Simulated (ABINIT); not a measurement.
# HfB (Fm-3m) in ABINIT: settings compared, part 2 of 2

ABINIT 10.8.3 (patched build). The steps go on from the part before.

## (3) Phonons, PBE

Input file run.abi:

```
ndtset 2

pp_dirpath "./"
pseudos "Hf.upf, B.upf"

acell 3*1.0
rprim
     0.0000000000     4.3652673479     4.3652673479
     4.3652673479     0.0000000000     4.3652673479
     4.3652673479     4.3652673479     0.0000000000
ntypat 2
znucl 72 5
natom 2
typat 1 2
xred
            1/2            1/2            1/2
            0.0            0.0            0.0

ecut 761.918815 eV

ngkpt 6 6 6
nshiftk 4
shiftk
     0.5000000000     0.5000000000     0.5000000000
     0.5000000000     0.0000000000     0.0000000000
     0.0000000000     0.5000000000     0.0000000000
     0.0000000000     0.0000000000     0.5000000000

ixc 11

nband 16
occopt 3
tsmear 0.05 eV

nstep 80

prteig 0
prtebands 0
prtwf 0
prtden 0
prtpot 0

kptopt1 1
tolvrs1 1.0e-15
prtwf1 1
tolwfr1 1.0e-14
nbdbuf1 4
nline1 6

rfphon2 1
rfatpol2 1 2
rfdir2 1 1 1
getwfk2 1
kptopt2 2
nqpt2 1
qpt2 0.0 0.0 0.0
tolvrs2 1.0e-9
```

Input file mrgddb.in:

```
merged_DDB
HfB
2
runo_DS1_DDB
runo_DS2_DDB
```

Input file anaddb.abi:

```
ddb_filepath "merged_DDB"
output_file "anaddb.abo"
outdata_prefix "ana"
asr 1
chneut 0
dipdip 0
dieflag 0
enunit 0
eivec 1
nph1l 1
qph1l 0.0 0.0 0.0 1.0
```

Potentials or basis: PseudoDojo NC SR PBE v0.4.1 standard.

Launch:

```
$ abinit run.abi > log 2>&1
$ mrgddb < mrgddb.in > mrgddb.log 2>&1
$ anaddb anaddb.abi > anaddb.log 2>&1
```

run.abo:

```text
.Version 10.8.3 of ABINIT
 DATASET    1 : space group Fm -3 m (#225); Bravais cF (face-center cubic)
================================================================================
 Values of the parameters that define the memory need for DATASET  1.
     intxc =       0    ionmov =       0      iscf =       7    lmnmax =       8
     lnmax =       8     mgfft =      30  mpssoang =       4    mqgrid =    3001
     natom =       2  nloc_mem =       1    nspden =       1   nspinor =       1
    nsppol =       1      nsym =      48    n1xccc =    2501    ntypat =       2
    occopt =       3   xclevel =       2
       mpw =        1209          nfft =       27000          nkpt =          28
================================================================================
================================================================================

 DATASET    2 : space group Fm -3 m (#225); Bravais cF (face-center cubic)
================================================================================
 Values of the parameters that define the memory need for DATASET  2 (RF).
     intxc =       0      iscf =       7    lmnmax =       8     lnmax =       8
     mgfft =      30  mpssoang =       4    mqgrid =    3001     natom =       2
  nloc_mem =       1    nspden =       1   nspinor =       1    nsppol =       1
      nsym =      48    n1xccc =    2501    ntypat =       2    occopt =       3
   xclevel =       2
      nfft =       27000          nkpt =         432
================================================================================
================================================================================

--------------------------------------------------------------------------------
------------- Echo of variables that govern the present computation ------------
--------------------------------------------------------------------------------
 -outvars: echo values of preprocessed input variables --------
            acell      1.0000000000E+00  1.0000000000E+00  1.0000000000E+00 Bohr
              amu      1.78490000E+02  1.08110000E+01
             ecut      2.80000000E+01 Hartree
           getwfk1          0
           getwfk2          1
              ixc          11
           jdtset        1    2
                       outvar_i_n : Printing only first  50 k-points.
           kptopt1          1
           kptopt2          2
         kptrlatt        6   -6    6     -6    6    6     -6   -6    6
          kptrlen      5.23832082E+01
            natom           2
[... 340 lines left out ...]
 ETOT  6   4.3413453979599     -1.116E-08 7.803E-05 1.192E-07
 ETOT  7   4.3413453979197     -4.016E-11 6.691E-06 9.629E-10

 At SCF step    7       vres2   =  9.63E-10 < tolvrs=  1.00E-09 =>converged.
================================================================================

 ----iterations are completed or convergence reached----

 Mean square residual over all n,k,spin=   12.783E-09; max=  66.912E-07

 2DEtotal=    0.4341345398E+01 Ha. Also 2DEtotal=    0.118134026450E+03 eV
    (2DErelax=   -2.1904463678E+02 Ha. 2DEnonrelax=    2.2338598218E+02 Ha)
    (  non-var. 2DEtotal :    4.3413475794E+00 Ha)

================================================================================

 ---- first-order wavefunction calculations are completed ----

 ==> Compute Derivative Database <==

  Dynamical matrix, in cartesian coordinates,
   if specified in the inputs, asr has been imposed
     j1       j2             matrix element
  dir pert dir pert     real part    imaginary part

   1    1   1    1         0.1139125296         0.0000000000
   1    1   1    2        -0.1139125296         0.0000000000

   2    1   2    1         0.1139125296         0.0000000000
   2    1   2    2        -0.1139125296         0.0000000000
[... 10 lines left out ...]
   3    2   3    1        -0.1139122376         0.0000000000
   3    2   3    2         0.1139122376         0.0000000000

  Phonon wavevector (reduced coordinates) :  0.00000  0.00000  0.00000
 Phonon energies in Hartree :
   0.000000E+00  0.000000E+00  0.000000E+00  2.475949E-03  2.475949E-03
   2.475949E-03
 Phonon frequencies in cm-1    :
   0.000000E+00  0.000000E+00  0.000000E+00  5.434081E+02  5.434081E+02
   5.434081E+02

== END DATASET(S) ==============================================================
================================================================================

 -outvars: echo values of variables after computation  --------
            acell      1.0000000000E+00  1.0000000000E+00  1.0000000000E+00 Bohr
           etotal1    -5.9371751636E+01
           etotal2     4.3413453979E+00
            fcart1    -0.0000000000E+00 -0.0000000000E+00 -0.0000000000E+00
                      -0.0000000000E+00 -0.0000000000E+00 -0.0000000000E+00
            fcart2     0.0000000000E+00  0.0000000000E+00  0.0000000000E+00
                       0.0000000000E+00  0.0000000000E+00  0.0000000000E+00
            rprim      0.0000000000E+00  4.3652673479E+00  4.3652673479E+00
                       4.3652673479E+00  0.0000000000E+00  4.3652673479E+00
                       4.3652673479E+00  4.3652673479E+00  0.0000000000E+00
           strten1    -1.0288348984E-03 -1.0288348984E-03 -1.0288348984E-03
                       0.0000000000E+00  0.0000000000E+00  0.0000000000E+00
           strten2     0.0000000000E+00  0.0000000000E+00  0.0000000000E+00
                       0.0000000000E+00  0.0000000000E+00  0.0000000000E+00
           xangst      2.3099999984E+00  2.3099999984E+00  2.3099999984E+00
                       0.0000000000E+00  0.0000000000E+00  0.0000000000E+00
             xred      5.0000000000E-01  5.0000000000E-01  5.0000000000E-01
                       0.0000000000E+00  0.0000000000E+00  0.0000000000E+00
 Calculation completed.
```

anaddb.abo:

```text
.Version 10.8.3 of ANADDB
================================================================================

 -outvars_anaddb: echo values of input variables ----------------------
[... 89 lines left out ...]
 Symmetry characters of vibration mode #   4
       degenerate with vibration modes #   5 to    6
  3.0 -3.0 -1.0  1.0 -1.0  1.0 -1.0  1.0  1.0 -1.0 -1.0  1.0  1.0 -1.0 -1.0  1.0
  0.0 -0.0 -0.0  0.0  0.0 -0.0 -0.0  0.0  1.0 -1.0 -1.0  1.0 -1.0  1.0  1.0 -1.0
  0.0 -0.0  0.0 -0.0 -0.0  0.0 -0.0  0.0  1.0 -1.0  1.0 -1.0 -1.0  1.0 -1.0  1.0

================================================================================

 anaddb : the run completed successfully.
```

Hardware: 1 thread of Arm Neoverse V1, shared host.

Results:

```yaml
Free_energy: -1615.5877 eV
Pressure: 30.3 GPa
Highest_phonon_frequency_at_Γ_LO-TO_splitting_left_out: 543 cm⁻¹
```

Phonon frequencies in cm⁻¹ (negative: imaginary):
```tsv
q point	frequencies
(0.000, 0.000, 0.000)	0 0 0 543 543 543
```

Caveat: the cell is more than 3 GPa from zero pressure, which shifts response properties; the pressure on the cell as given is tens of GPa. Spin-orbit coupling is left out, which matters for the levels of Hf.
